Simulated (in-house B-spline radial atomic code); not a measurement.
# Np⁷⁸⁺: excited configurations

How much energy does it take to promote electrons of Np⁷⁸⁺ to other shells? Each configuration is solved by itself and compared with the reference.

Program: in-house B-spline radial atomic code version 1. Level of theory: Dirac-Hartree-Fock, average of configuration, Fermi nucleus, basis-set limit. These are calculated values, not measurements, unless marked.

## 1. What is computed

* element: neptunium (Z = 93)
* charge: +78
* electrons: 15
* configuration: [Ne] 3s2 3p3
* Hamiltonian: Dirac-Coulomb
* nucleus: Fermi, rms radius 5.744 fm

Outer shells as boxes (Hund's rule):

[Ne] 3s2 3p3
```
[Ne] core
3s [↑↓]
3p [↑ ][↑ ][↑ ]
```

The boxes draw the filling by Hund's rule, which heavy ions in jj coupling don't follow; these runs average over all states of the configuration.

Settings of the run:

```ini
Z = 93
electrons = 15.0
configuration = [Ne] 3s2 3p3
hamiltonian = dirac
method = hf
spin_polarised = False
nucleus = fermi
rms_radius = 5.743554869145866
mass_number = 237
atomic_mass = 237.04817164
speed_of_light = 137.035999084
```

The reference is known from an earlier run: -20764.802578 hartree in all. Up to eight levels, counted from the top:

| orbital | occupation | energy (eV) | <r> (bohr) |
| --- | --- | --- | --- |
| 1s1/2 | 2 | -126929.8 | 0.01343 |
| 2s1/2 | 2 | -29662.7 | 0.05498 |
| 2p1/2 | 2 | -28912.6 | 0.04450 |
| 2p3/2 | 4 | -24778.3 | 0.05449 |
| 3s1/2 | 2 | -11863.6 | 0.1356 |
| 3p1/2 | 1 | -11600.8 | 0.1263 |
| 3p3/2 | 2 | -10487.0 | 0.1413 |

## 2. Run with [Ne] 3s1 3p3 7f1

Changes to the settings of step 1:

```diff
@@ -2,3 +2,3 @@
 electrons = 15.0
-configuration = [Ne] 3s2 3p3
+configuration = [Ne] 3s1 3p3 7f1
 hamiltonian = dirac
```

Results of the run (chosen fields of its result record, rounded):

```text
status: converged
iterations: 7
energy [hartree]: {"total": -20393.4492741, "kinetic": 26416.4661995, "nuclear": -48141.2499981, "coulomb": 1531.06797158, "exact_exchange": -199.733447112}
breit [hartree]: {"gaunt": 33.62176, "retardation": -3.004813, "frequency_dependence": -0.928515}
qed [hartree]: {"self_energy": 34.32781, "uehling": -8.787844, "wichmann_kroll": 0.4736273}
total_with_corrections [hartree]: -20337.7145001
orbitals [hartree, bohr; first row names the columns]:
  - ["name", "occ", "eps", "<r>"]
  - ["1s1/2", 2.0, -4672.7641, 0.013432]
  - ["2s1/2", 2.0, -1096.4829, 0.054985]
  - ["2p1/2", 2.0, -1069.497, 0.044465]
  - ["2p3/2", 4.0, -917.25294, 0.054436]
  - ["3s1/2", 1.0, -440.99824, 0.13519]
  - ["3p1/2", 1.0, -430.85727, 0.1259]
  - ["3p3/2", 2.0, -389.5796, 0.1408]
  - ["7f5/2", 0.42857, -64.763114, 0.83735]
  - ["7f7/2", 0.57143, -64.478128, 0.84157]
sum_r [bohr^k]: {"-1": 517.8015, "1": 1.825959, "2": 0.9103477}
energy_minus_base [hartree]: 371.353304
energy_minus_base_with_corrections [hartree]: 370.345728
```

Run time: 0.45 s. Hardware: 1 thread, shared host.

energy_minus_base is the energy less that of the reference run.

## 3. Run with [He] 2s2 2p5 3s2 3p3 6p1

Changes to the settings of step 2:

```diff
@@ -2,3 +2,3 @@
 electrons = 15.0
-configuration = [Ne] 3s1 3p3 7f1
+configuration = [He] 2s2 2p5 3s2 3p3 6p1
 hamiltonian = dirac
```

Results of the run:

```text
status: converged
iterations: 7
energy [hartree]: {"total": -19897.1616965, "kinetic": 25901.342116, "nuclear": -47046.0369239, "coulomb": 1432.72837413, "exact_exchange": -185.195262771}
breit [hartree]: {"gaunt": 31.39932, "retardation": -2.748765, "frequency_dependence": -0.7876335}
qed [hartree]: {"self_energy": 34.71303, "uehling": -8.926973, "wichmann_kroll": 0.4801609}
total_with_corrections [hartree]: -19842.9992283
orbitals [hartree, bohr; first row names the columns]:
  - ["name", "occ", "eps", "<r>"]
  - ["1s1/2", 2.0, -4685.3873, 0.013425]
  - ["2s1/2", 2.0, -1102.8599, 0.054793]
  - ["2p1/2", 1.6667, -1077.868, 0.044264]
  - ["2p3/2", 3.3333, -924.63929, 0.05416]
  - ["3s1/2", 2.0, -442.404, 0.13471]
  - ["3p1/2", 1.0, -433.27588, 0.12532]
  - ["3p3/2", 2.0, -391.58816, 0.14017]
  - ["6p1/2", 0.33333, -96.348743, 0.60131]
  - ["6p3/2", 0.66667, -91.770291, 0.63209]
sum_r [bohr^k]: {"-1": 506.0279, "1": 1.687657, "2": 0.5640394}
energy_minus_base [hartree]: 867.640882
energy_minus_base_with_corrections [hartree]: 865.061
```

It took 0.32 s on 1 thread, shared host.

## 4. Configuration [Ne] 3s1 3p4

Changes to the settings of step 3:

```diff
@@ -2,3 +2,3 @@
 electrons = 15.0
-configuration = [He] 2s2 2p5 3s2 3p3 6p1
+configuration = [Ne] 3s1 3p4
 hamiltonian = dirac
```

Results of the run:

```text
status: converged
iterations: 7
energy [hartree]: {"total": -20727.4189536, "kinetic": 26810.850434, "nuclear": -48958.9574927, "coulomb": 1627.58883401, "exact_exchange": -206.900728921}
breit [hartree]: {"gaunt": 34.36761, "retardation": -3.122229, "frequency_dependence": -0.9611127}
qed [hartree]: {"self_energy": 34.41314, "uehling": -8.794163, "wichmann_kroll": 0.4741179}
total_with_corrections [hartree]: -20671.0087282
orbitals [hartree, bohr; first row names the columns]:
  - ["name", "occ", "eps", "<r>"]
  - ["1s1/2", 2.0, -4664.4166, 0.013433]
  - ["2s1/2", 2.0, -1089.745, 0.05503]
  - ["2p1/2", 2.0, -1062.5107, 0.044503]
  - ["2p3/2", 4.0, -910.57269, 0.054493]
  - ["3s1/2", 1.0, -436.69701, 0.13557]
  - ["3p1/2", 1.3333, -425.93821, 0.12633]
  - ["3p3/2", 2.6667, -384.93029, 0.14135]
sum_r [bohr^k]: {"-1": 526.5941, "1": 1.124848, "2": 0.1350942}
energy_minus_base [hartree]: 37.3836247
energy_minus_base_with_corrections [hartree]: 37.0515003
```

It took 0.23 s on 1 thread, shared host.

## 5. [Ne] 3s1 3p3 5p1

Changes to the settings of step 4:

```diff
@@ -2,3 +2,3 @@
 electrons = 15.0
-configuration = [Ne] 3s1 3p4
+configuration = [Ne] 3s1 3p3 5p1
 hamiltonian = dirac
```

Results of the run:

```text
status: converged
iterations: 7
energy [hartree]: {"total": -20464.7273796, "kinetic": 26501.1316067, "nuclear": -48317.8878989, "coulomb": 1552.12430729, "exact_exchange": -200.095394765}
breit [hartree]: {"gaunt": 33.76211, "retardation": -3.029798, "frequency_dependence": -0.9349266}
qed [hartree]: {"self_energy": 34.34546, "uehling": -8.789349, "wichmann_kroll": 0.4737392}
total_with_corrections [hartree]: -20408.867364
orbitals [hartree, bohr; first row names the columns]:
  - ["name", "occ", "eps", "<r>"]
  - ["1s1/2", 2.0, -4670.9584, 0.013432]
  - ["2s1/2", 2.0, -1094.9769, 0.054992]
  - ["2p1/2", 2.0, -1067.9406, 0.044471]
  - ["2p3/2", 4.0, -915.75338, 0.054444]
  - ["3s1/2", 1.0, -439.75229, 0.13523]
  - ["3p1/2", 1.0, -429.59809, 0.12592]
  - ["3p3/2", 2.0, -388.35199, 0.14084]
  - ["5p1/2", 0.33333, -141.24872, 0.40593]
  - ["5p3/2", 0.66667, -133.19392, 0.43145]
sum_r [bohr^k]: {"-1": 519.7008, "1": 1.409336, "2": 0.3148854}
energy_minus_base [hartree]: 300.075199
energy_minus_base_with_corrections [hartree]: 299.192864
```

Wall time 0.3 s (1 thread, shared host).

## 6. Run with [Ne] 3s1 3p3 7d1

Changes to the settings of step 5:

```diff
@@ -2,3 +2,3 @@
 electrons = 15.0
-configuration = [Ne] 3s1 3p3 5p1
+configuration = [Ne] 3s1 3p3 7d1
 hamiltonian = dirac
```

Results of the run:

```text
status: converged
iterations: 7
energy [hartree]: {"total": -20394.4445025, "kinetic": 26418.2898951, "nuclear": -48143.8777764, "coulomb": 1530.94316087, "exact_exchange": -199.799782068}
breit [hartree]: {"gaunt": 33.64123, "retardation": -3.00962, "frequency_dependence": -0.9287369}
qed [hartree]: {"self_energy": 34.32852, "uehling": -8.787746, "wichmann_kroll": 0.4736222}
total_with_corrections [hartree]: -20338.6945128
orbitals [hartree, bohr; first row names the columns]:
  - ["name", "occ", "eps", "<r>"]
  - ["1s1/2", 2.0, -4672.7349, 0.013432]
  - ["2s1/2", 2.0, -1096.4924, 0.054986]
  - ["2p1/2", 2.0, -1069.4958, 0.044466]
  - ["2p3/2", 4.0, -917.26225, 0.054438]
  - ["3s1/2", 1.0, -441.04826, 0.13519]
  - ["3p1/2", 1.0, -430.90423, 0.1259]
  - ["3p3/2", 2.0, -389.62902, 0.14081]
  - ["7d3/2", 0.4, -65.991723, 0.8585]
  - ["7d5/2", 0.6, -65.331392, 0.86772]
sum_r [bohr^k]: {"-1": 517.8297, "1": 1.85026, "2": 0.9530838}
energy_minus_base [hartree]: 370.358076
energy_minus_base_with_corrections [hartree]: 369.365716
```

Wall time 0.42 s (1 thread, shared host).

## 7. Energies above the reference

| net move | configuration | energy above the reference (eV) | with Breit, QED, recoil (eV) | largest <r> (bohr) |
| --- | --- | --- | --- | --- |
| 3s → 3p | [Ne] 3s1 3p4 | 1017.26 | 1008.22 | 0.141 |
| 3s → 5p | [Ne] 3s1 3p3 5p1 | 8165.46 | 8141.45 | 0.431 |
| 3s → 7d | [Ne] 3s1 3p3 7d1 | 10078.0 | 10051.0 | 0.868 |
| 3s → 7f | [Ne] 3s1 3p3 7f1 | 10105.0 | 10077.6 | 0.842 |
| 2p → 6p | [He] 2s2 2p5 3s2 3p3 6p1 | 23609.7 | 23539.5 | 0.632 |

Quantum defects of the promoted electron, δ = n − ζ/√(−2ε) with ζ = 79 and ε its orbital energy in hartree:

| promotion | δ |
| --- | --- |
| 3s → 5p | 0.208 |
| 3s → 7d | 0.103 |
| 3s → 7f | 0.050 |
| 2p → 6p | 0.217 |

What this shows: At the bottom stands 3s → 3p (1017.26 eV), at the top 2p → 6p (23609.7 eV). 1 of them lies more than 2 % above the ionisation threshold that Koopmans' theorem gives (10487.0 eV), where such states can decay by emitting an electron. Of those tabulated, the defect is largest for 6p (0.22) and least for 7f (0.05). Two partly filled shells share a symmetry and can mix in the average, which may lower the energy, for: 3s → 5p; 2p → 6p. These are averages over configurations, without correlation, not spectroscopic levels.
